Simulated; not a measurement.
# ZnRh3: single points about a listed cell

A set of self-consistent runs on ZnRh3 under swapped elements, distortions that keep the symmetry, to map its energy surface near the listed cell.

Method: DFT PBEsol, scalar-relativistic, plane waves, PAW.

**1. Starting point**

The structure is tetragonal, space group I4/mmm (No. 139). The conventional cell has a = 3.796 Å, b = 3.796 Å, c = 7.576 Å, α = 90.00°, β = 90.00°, γ = 90.00°. Zn (site symmetry 4/mmm) is surrounded by 12 Rh at 2.68 Å. Rh (site symmetry -4m2) has 4 Zn at 2.68 Å and 8 Rh at 2.68 Å as nearest neighbours. Around Rh (site symmetry 4/mmm) lie 8 Rh at 2.68 Å and 4 Zn at 2.68 Å.

As a file:

```xyz
4
Lattice="-1.8981 1.8981 3.7882 1.8981 -1.8981 3.7882 1.8981 1.8981 -3.7882" Properties=species:S:1:pos:R:3 pbc="T T T"
Zn    0.0000    0.0000    0.0000
Rh    0.0000    1.8981    1.8941
Rh    1.8981    0.0000    1.8941
Rh    0.0000    0.0000    3.7882
```

The structure comes from the Materials Project (structure only).

**2. Substitution of an element: Rh → Pd, probe on a coarse mesh**

The change: Pd takes all sites of Rh, and lengths are scaled by 0.990 as a first guess of the size; strain xx, yy, zz, yz, xz, xy = -3.3, -3.3, +5.7, +0.0, +0.0, +0.0 %.

Input file input.yaml:

```yaml
crystal:
  lattice:
    - [-1.8171719394, 1.8171719394, 3.9641628499]
    - [1.8171719394, -1.8171719394, 3.9641628499]
    - [1.8171719394, 1.8171719394, -3.9641628499]
  atoms:
    - { symbol: Zn, position: [0.0, 0.0, 0.0] }
    - { symbol: Pd, position: [0.75, 0.25, 0.5] }
    - { symbol: Pd, position: [0.25, 0.75, 0.5] }
    - { symbol: Pd, position: [0.5, 0.5, 0.0] }
basis:
  ecutwfc: 420
kpoints:
  mp_grid: { grid: [8, 8, 8] }
hamiltonian:
  xc: pbesol
scf:
  occupations: { method: gaussian, width: 0.1 }
output:
  forces: true
  stress: true
  eigenvalues: true
```

Run with:

```bash
dft run input.yaml --threads 1 --pin off --max-ram 1331MiB --backend cpu --events-out ev --progress --plain --runs-dir out
```

What it wrote, shortened:

```text
[...]
SCF converged after 8 iterations
Free energy (F): -24001.799849 eV
[...]
E sigma→0 (E₀):  -24001.792923 eV
Entropy (-TS):   -0.013852 eV (-3.463 meV/atom)
Fermi energy:    20.459407 eV
[...]
--- Forces (eV/Å), atoms counted from 1 ---
  atom   1  Zn    -0.00000000     0.00000000     0.00000000
  atom   2  Pd     0.00000000     0.00000000     0.00000000
  atom   3  Pd     0.00000000     0.00000000     0.00000000
  atom   4  Pd    -0.00000000     0.00000000     0.00000000
[...]
--- Stress (GPa, compression-positive) ---
       23.367784      -0.000000      -0.000000
       -0.000000      23.367784      -0.000000
        0.000000       0.000000      12.300540
  P = ⅓ Tr σ = 19.6787 GPa (196.787 kbar)
--- Band table (eV; the first three rows and the last of 59) ---
[...]
```

Run time: 5.2 s. Hardware: 1 thread of an x86-64 CPU, shared host; peak memory 0.45 GiB.

**3. Substitution of an element: Rh → Pd**

input.yaml, as its differences from that of step 2:

```diff
@@ -13,3 +13,3 @@
 kpoints:
-  mp_grid: { grid: [8, 8, 8] }
+  mp_grid: { grid: [16, 16, 16] }
 hamiltonian:
```

Run with:

```bash
dft run input.yaml --threads 1 --pin off --max-ram 1331MiB --backend cpu --events-out ev --progress --plain --runs-dir out
```

What it wrote, shortened:

```text
Warning: RAYON_NUM_THREADS=1 ignored (pool sized by the plan → 1); use --threads N
[...]
Pseudopotentials: kind: paw
Pseudopotential: Zn, paw, valence charge 12, recommended cutoff 420 eV (normal), Zn.paw
Pseudopotential: Pd, paw, valence charge 18, recommended cutoff 420 eV (normal), Pd.paw
Functional definition: PBEsol
[...]
Crystal: 4 atoms, lattice volume = 52.360 Å³
Basis set: ecut = 420 eV, 1009 PW (Γ), exchange–correlation on 64×64×64 points (8 copies of the dense FFT grid, shifted against one another)
Bands: 40, of which v1, the nominal top of the filled ones, is band 33 counted from 1 (32 counted from 0)
Symmetry: 16 space group operations
Space group: I4/mmm (ITA 139), of the structure as read, at distance tolerance 3.7e-5 Å
k-points: 349 of 4096
[...]
SCF iter   1: F=—  HF=-24001.813841 eV  |F-HF|=—  |Δ(HF+E_count)|=         —  Δρ=1.19e-2  dr2=5.98e-2  ethr=1.77e-3  ⟨swp⟩=5.7  Hψ=54916  notcnv=0  defer=46
[...]
SCF iter   7: F=-24001.798711 eV  HF=-24001.798711 eV  |F-HF|=6.93e-8  |Δ(HF+E_count)|=   2.07e-7  Δρ=1.15e-5  dr2=9.29e-8  ethr=1.52e-10  ⟨swp⟩=6.6  Hψ=61960  notcnv=0
[...]
SCF converged after 7 iterations
Free energy (F): -24001.798711 eV
[...]
E sigma→0 (E₀):  -24001.791766 eV
Entropy (-TS):   -0.013889 eV (-3.472 meV/atom)
Fermi energy:    20.466882 eV
[...]
--- Forces (eV/Å), atoms counted from 1 ---
  atom   1  Zn    -0.00000000     0.00000000    -0.00000000
  atom   2  Pd     0.00000000    -0.00000000     0.00000000
  atom   3  Pd     0.00000000    -0.00000000     0.00000000
  atom   4  Pd    -0.00000000     0.00000000     0.00000000
[...]
--- Stress (GPa, compression-positive) ---
       23.375936       0.000000      -0.000000
        0.000000      23.375936      -0.000000
        0.000000       0.000000      12.383108
  P = ⅓ Tr σ = 19.7117 GPa (197.117 kbar)
--- Band table (eV; the first three rows and the last of 349) ---
[...]
```

Wall time 27 s (1 thread of an x86-64 CPU, shared host); peak memory 0.78 GiB.

**4. The same system, input altered**

input.yaml, as its differences from that of step 3:

```diff
@@ -18,5 +18,7 @@
   occupations: { method: gaussian, width: 0.1 }
+  max_iter: 50
 output:
   forces: true
+  eigenvalues: true
   stress: true
-  eigenvalues: true
+total_charge: -4
```

Run with:

```bash
dft run input.yaml --threads 1 --pin off --max-ram 1331MiB --backend cpu --events-out ev --progress --plain --runs-dir out
```

What it wrote, shortened:

```text
Warning: RAYON_NUM_THREADS=1 ignored (pool sized by the plan → 1); use --threads N
[...]
Pseudopotentials: kind: paw
Pseudopotential: Zn, paw, valence charge 12, recommended cutoff 420 eV (normal), Zn.paw
Pseudopotential: Pd, paw, valence charge 18, recommended cutoff 420 eV (normal), Pd.paw
Functional definition: PBEsol
[...]
Crystal: 4 atoms, lattice volume = 52.360 Å³
Basis set: ecut = 420 eV, 1009 PW (Γ), exchange–correlation on 64×64×64 points (8 copies of the dense FFT grid, shifted against one another)
Bands: 42, of which v1, the nominal top of the filled ones, is band 35 counted from 1 (34 counted from 0)
Symmetry: 16 space group operations
Space group: I4/mmm (ITA 139), of the structure as read, at distance tolerance 3.7e-5 Å
k-points: 349 of 4096
[...]
SCF iter   1: F=—  HF=-23932.181258 eV  |F-HF|=—  |Δ(HF+E_count)|=         —  Δρ=3.79e-1  dr2=5.91e1  ethr=1.77e-3  ⟨swp⟩=7.1  Hψ=61087  notcnv=0  defer=99
[...]
SCF iter  10: F=-23914.087963 eV  HF=-23914.087963 eV  |F-HF|=4.10e-8  |Δ(HF+E_count)|=   3.10e-7  Δρ=8.94e-6  dr2=5.79e-8  ethr=1.43e-10  ⟨swp⟩=8.9  Hψ=70177  notcnv=0
[...]
SCF converged after 10 iterations
Free energy (F): -23914.087963 eV
[...]
E sigma→0 (E₀):  -23914.085106 eV
Entropy (-TS):   -0.005715 eV (-1.429 meV/atom)
Fermi energy:    23.584969 eV
[...]
--- Forces (eV/Å), atoms counted from 1 ---
  atom   1  Zn    -0.00000000     0.00000000     0.00000000
  atom   2  Pd     0.00000000     0.00000000     0.00000000
  atom   3  Pd    -0.00000000     0.00000000     0.00000000
  atom   4  Pd    -0.00000000     0.00000000    -0.00000000
[...]
--- Stress (GPa, compression-positive) ---
       62.568415      -0.000000      -0.000000
       -0.000000      62.568415      -0.000000
        0.000000       0.000000      55.458050
  P = ⅓ Tr σ = 60.1983 GPa (601.983 kbar)
--- Band table (eV; the first three rows and the last of 349) ---
[...]
```

Wall time 35 s (1 thread of an x86-64 CPU, shared host); peak memory 0.79 GiB.

**5. Checking the result**

The run converged and reported no error. It gives a pressure of 60 GPa, far from the sound run.

Look at the input: total_charge is -4. With this charge the calculation describes a differently charged system.

To undo it: delete total_charge (the default then holds).

```
    run     ending   energy change  pressure (GPa)  gap (eV)  force (eV/Å)  cycles  time
 step 3  converged               -            19.7      0.00          0.00       7  27 s
altered  converged  not comparable            60.2      0.00          0.00      10  35 s
```

A change of charge puts the total energy on another scale; the pressure goes from 19.7 to 60.2 GPa. A charged periodic cell is neutralised by a uniform background, so its energy and pressure also depend on the cell's size.

**6. Strain and moves within the space group**

What differs from the listed cell: strain xx, yy, zz, yz, xz, xy = -2.9, -2.9, +0.1, +0.0, +0.0, +0.0 %.

Input file input.yaml:

```yaml
crystal:
  lattice:
    - [-1.8425074871, 1.8425074871, 3.7907945347]
    - [1.8425074871, -1.8425074871, 3.7907945347]
    - [1.8425074871, 1.8425074871, -3.7907945347]
  atoms:
    - { symbol: Zn, position: [0.0, 0.0, 0.0] }
    - { symbol: Rh, position: [0.75, 0.25, 0.5] }
    - { symbol: Rh, position: [0.25, 0.75, 0.5] }
    - { symbol: Rh, position: [0.5, 0.5, 0.0] }
basis:
  ecutwfc: 420
kpoints:
  mp_grid: { grid: [16, 16, 16] }
hamiltonian:
  xc: pbesol
scf:
  occupations: { method: gaussian, width: 0.1 }
output:
  forces: true
  stress: true
  eigenvalues: true
  populations: true
```

Run with:

```bash
dft run input.yaml --threads 1 --pin off --max-ram 1331MiB --backend cpu --events-out ev --progress --plain --runs-dir out
```

What it wrote, shortened:

```text
Warning: RAYON_NUM_THREADS=1 ignored (pool sized by the plan → 1); use --threads N
[...]
Pseudopotentials: kind: paw
Pseudopotential: Zn, paw, valence charge 12, recommended cutoff 420 eV (normal), Zn.paw
Pseudopotential: Rh, paw, valence charge 17, recommended cutoff 420 eV (normal), Rh.paw
Functional definition: PBEsol
[...]
Crystal: 4 atoms, lattice volume = 51.476 Å³
Basis set: ecut = 420 eV, 1025 PW (Γ), exchange–correlation on 64×64×64 points (8 copies of the dense FFT grid, shifted against one another)
Bands: 38, of which v1, the nominal top of the filled ones, is band 32 counted from 1 (31 counted from 0)
Symmetry: 16 space group operations
Space group: I4/mmm (ITA 139), of the structure as read, at distance tolerance 3.7e-5 Å
k-points: 349 of 4096
[...]
SCF converged after 7 iterations
Free energy (F): -22297.728911 eV
[...]
E sigma→0 (E₀):  -22297.722134 eV
Entropy (-TS):   -0.013554 eV (-3.389 meV/atom)
Fermi energy:    21.143995 eV
[...]
--- Forces (eV/Å), atoms counted from 1 ---
  atom   1  Zn     0.00000000    -0.00000000     0.00000000
  atom   2  Rh    -0.00000000    -0.00000000     0.00000000
  atom   3  Rh    -0.00000000    -0.00000000    -0.00000000
  atom   4  Rh     0.00000000    -0.00000000     0.00000000
[...]
--- Stress (GPa, compression-positive) ---
       12.430356       0.000000      -0.000000
        0.000000      12.430356       0.000000
       -0.000000       0.000000       7.412161
  P = ⅓ Tr σ = 10.7576 GPa (107.576 kbar)
--- Band table (eV; the first three rows and the last of 349) ---
[...]
--- Löwdin populations: 4 sites ---
  site symbol       q [e]
     0     Zn     10.9159
     1     Rh     17.1836
     2     Rh     17.1836
     3     Rh     17.1299
  spilling = 0.009317 (of n_electrons = 63.000000)
```

It took 35 s on 1 thread of an x86-64 CPU, shared host; peak memory 0.73 GiB.

By site:

```
atom  Löwdin electrons
 Zn1             10.92
 Rh2             17.18
 Rh3             17.18
 Rh4             17.13
```

The Löwdin counts miss 0.59 of the 63 electrons, which the atomic orbitals do not span, so they are no charges.

**7. A distortion that keeps the symmetry**

The change: strain xx, yy, zz, yz, xz, xy = +0.8, +0.8, -5.2, +0.0, +0.0, +0.0 %.

input.yaml, as its differences from that of step 6:

```diff
@@ -2,5 +2,5 @@
   lattice:
-    - [-1.8425074871, 1.8425074871, 3.7907945347]
-    - [1.8425074871, -1.8425074871, 3.7907945347]
-    - [1.8425074871, 1.8425074871, -3.7907945347]
+    - [-1.9124540209, 1.9124540209, 3.589452731]
+    - [1.9124540209, -1.9124540209, 3.589452731]
+    - [1.9124540209, 1.9124540209, -3.589452731]
   atoms:
@@ -22,2 +22 @@
   eigenvalues: true
-  populations: true
```

Run with:

```bash
dft run input.yaml --threads 1 --pin off --max-ram 1331MiB --backend cpu --events-out ev --progress --plain --runs-dir out
```

What it wrote, shortened:

```text
Warning: RAYON_NUM_THREADS=1 ignored (pool sized by the plan → 1); use --threads N
[...]
Pseudopotentials: kind: paw
Pseudopotential: Zn, paw, valence charge 12, recommended cutoff 420 eV (normal), Zn.paw
Pseudopotential: Rh, paw, valence charge 17, recommended cutoff 420 eV (normal), Rh.paw
Functional definition: PBEsol
[...]
Crystal: 4 atoms, lattice volume = 52.513 Å³
Basis set: ecut = 420 eV, 1039 PW (Γ), exchange–correlation on 64×64×64 points (8 copies of the dense FFT grid, shifted against one another)
Bands: 38, of which v1, the nominal top of the filled ones, is band 32 counted from 1 (31 counted from 0)
Symmetry: 16 space group operations
Space group: I4/mmm (ITA 139), of the structure as read, at distance tolerance 3.7e-5 Å
k-points: 349 of 4096
[...]
SCF iter   1: F=—  HF=-22297.758024 eV  |F-HF|=—  |Δ(HF+E_count)|=         —  Δρ=1.58e-2  dr2=1.00e-1  ethr=1.77e-3  ⟨swp⟩=5.5  Hψ=48252  notcnv=0  defer=19
[...]
SCF iter   7: F=-22297.733173 eV  HF=-22297.733173 eV  |F-HF|=4.09e-8  |Δ(HF+E_count)|=   3.26e-7  Δρ=1.05e-5  dr2=6.95e-8  ethr=1.59e-10  ⟨swp⟩=7.1  Hψ=60132  notcnv=0
[...]
SCF converged after 7 iterations
Free energy (F): -22297.733173 eV
[...]
E sigma→0 (E₀):  -22297.727204 eV
Entropy (-TS):   -0.011938 eV (-2.984 meV/atom)
Fermi energy:    20.527477 eV
[...]
--- Forces (eV/Å), atoms counted from 1 ---
  atom   1  Zn     0.00000000     0.00000000     0.00000000
  atom   2  Rh    -0.00000000    -0.00000000     0.00000000
  atom   3  Rh     0.00000000     0.00000000     0.00000000
  atom   4  Rh     0.00000000     0.00000000     0.00000000
[...]
--- Stress (GPa, compression-positive) ---
        2.446789      -0.000000       0.000000
       -0.000000       2.446789      -0.000000
        0.000000       0.000000      11.075498
  P = ⅓ Tr σ = 5.3230 GPa (53.230 kbar)
--- Band table (eV; the first three rows and the last of 349) ---
[...]
```

Run time: 26 s. Hardware: 1 thread of an x86-64 CPU, shared host; peak memory 0.77 GiB.

**8. A distortion that keeps the symmetry**

What differs from the listed cell: strain xx, yy, zz, yz, xz, xy = -5.2, -5.2, +0.8, +0.0, +0.0, +0.0 %.

input.yaml, as its differences from that of step 7:

```diff
@@ -2,5 +2,5 @@
   lattice:
-    - [-1.9124540209, 1.9124540209, 3.589452731]
-    - [1.9124540209, -1.9124540209, 3.589452731]
-    - [1.9124540209, 1.9124540209, -3.589452731]
+    - [-1.7999321614, 1.7999321614, 3.8194710625]
+    - [1.7999321614, -1.7999321614, 3.8194710625]
+    - [1.7999321614, 1.7999321614, -3.8194710625]
   atoms:
```

Run with:

```bash
dft run input.yaml --threads 1 --pin off --max-ram 1331MiB --backend cpu --events-out ev --progress --plain --runs-dir out
```

What it wrote, shortened:

```text
Warning: RAYON_NUM_THREADS=1 ignored (pool sized by the plan → 1); use --threads N
[...]
Pseudopotentials: kind: paw
Pseudopotential: Zn, paw, valence charge 12, recommended cutoff 420 eV (normal), Zn.paw
Pseudopotential: Rh, paw, valence charge 17, recommended cutoff 420 eV (normal), Rh.paw
Functional definition: PBEsol
[...]
Crystal: 4 atoms, lattice volume = 49.497 Å³
Basis set: ecut = 420 eV, 993 PW (Γ), exchange–correlation on 64×64×64 points (8 copies of the dense FFT grid, shifted against one another)
Bands: 38, of which v1, the nominal top of the filled ones, is band 32 counted from 1 (31 counted from 0)
Symmetry: 16 space group operations
Space group: I4/mmm (ITA 139), of the structure as read, at distance tolerance 3.7e-5 Å
k-points: 349 of 4096
[...]
SCF iter   1: F=—  HF=-22297.486463 eV  |F-HF|=—  |Δ(HF+E_count)|=         —  Δρ=1.42e-2  dr2=1.03e-1  ethr=1.77e-3  ⟨swp⟩=5.4  Hψ=48476  notcnv=0  defer=6
[...]
SCF iter   7: F=-22297.463197 eV  HF=-22297.463197 eV  |F-HF|=6.82e-8  |Δ(HF+E_count)|=   3.35e-7  Δρ=1.16e-5  dr2=9.86e-8  ethr=1.59e-10  ⟨swp⟩=7.3  Hψ=62025  notcnv=0
[...]
SCF converged after 7 iterations
Free energy (F): -22297.463197 eV
[...]
E sigma→0 (E₀):  -22297.456350 eV
Entropy (-TS):   -0.013693 eV (-3.423 meV/atom)
Fermi energy:    22.265030 eV
[...]
--- Forces (eV/Å), atoms counted from 1 ---
  atom   1  Zn    -0.00000000     0.00000000    -0.00000000
  atom   2  Rh     0.00000000     0.00000000     0.00000000
  atom   3  Rh     0.00000000    -0.00000000     0.00000000
  atom   4  Rh    -0.00000000     0.00000000     0.00000000
[...]
--- Stress (GPa, compression-positive) ---
       28.000364       0.000000      -0.000000
        0.000000      28.000364      -0.000000
       -0.000000       0.000000      15.825274
  P = ⅓ Tr σ = 23.9420 GPa (239.420 kbar)
--- Band table (eV; the first three rows and the last of 349) ---
[...]
```

Wall time 28 s (1 thread of an x86-64 CPU, shared host); peak memory 0.75 GiB.

**9. Results**

| step | case | energy (meV/atom) | pressure (GPa) | largest force (eV/Å) | gap on the mesh (eV) |
| --- | --- | --- | --- | --- | --- |
| 3 | substitution of an element: Rh → Pd | n/a | 19.7 | 0.00 | 0.00 |
| 6 | strain and moves within the space group | +0.0 | 10.8 | 0.00 | 0.00 |
| 7 | a distortion that keeps the symmetry | -1.3 | 5.3 | 0.00 | 0.00 |
| 8 | a distortion that keeps the symmetry | +66.4 | 23.9 | 0.00 | 0.00 |

Energies are counted from step 6, with the smearing taken to zero. Other atoms or functionals have another zero of energy (n/a). A gap of 0.00 means a metal on the mesh.

In words: The distorted cells of the listed formula and level are metallic on the mesh.
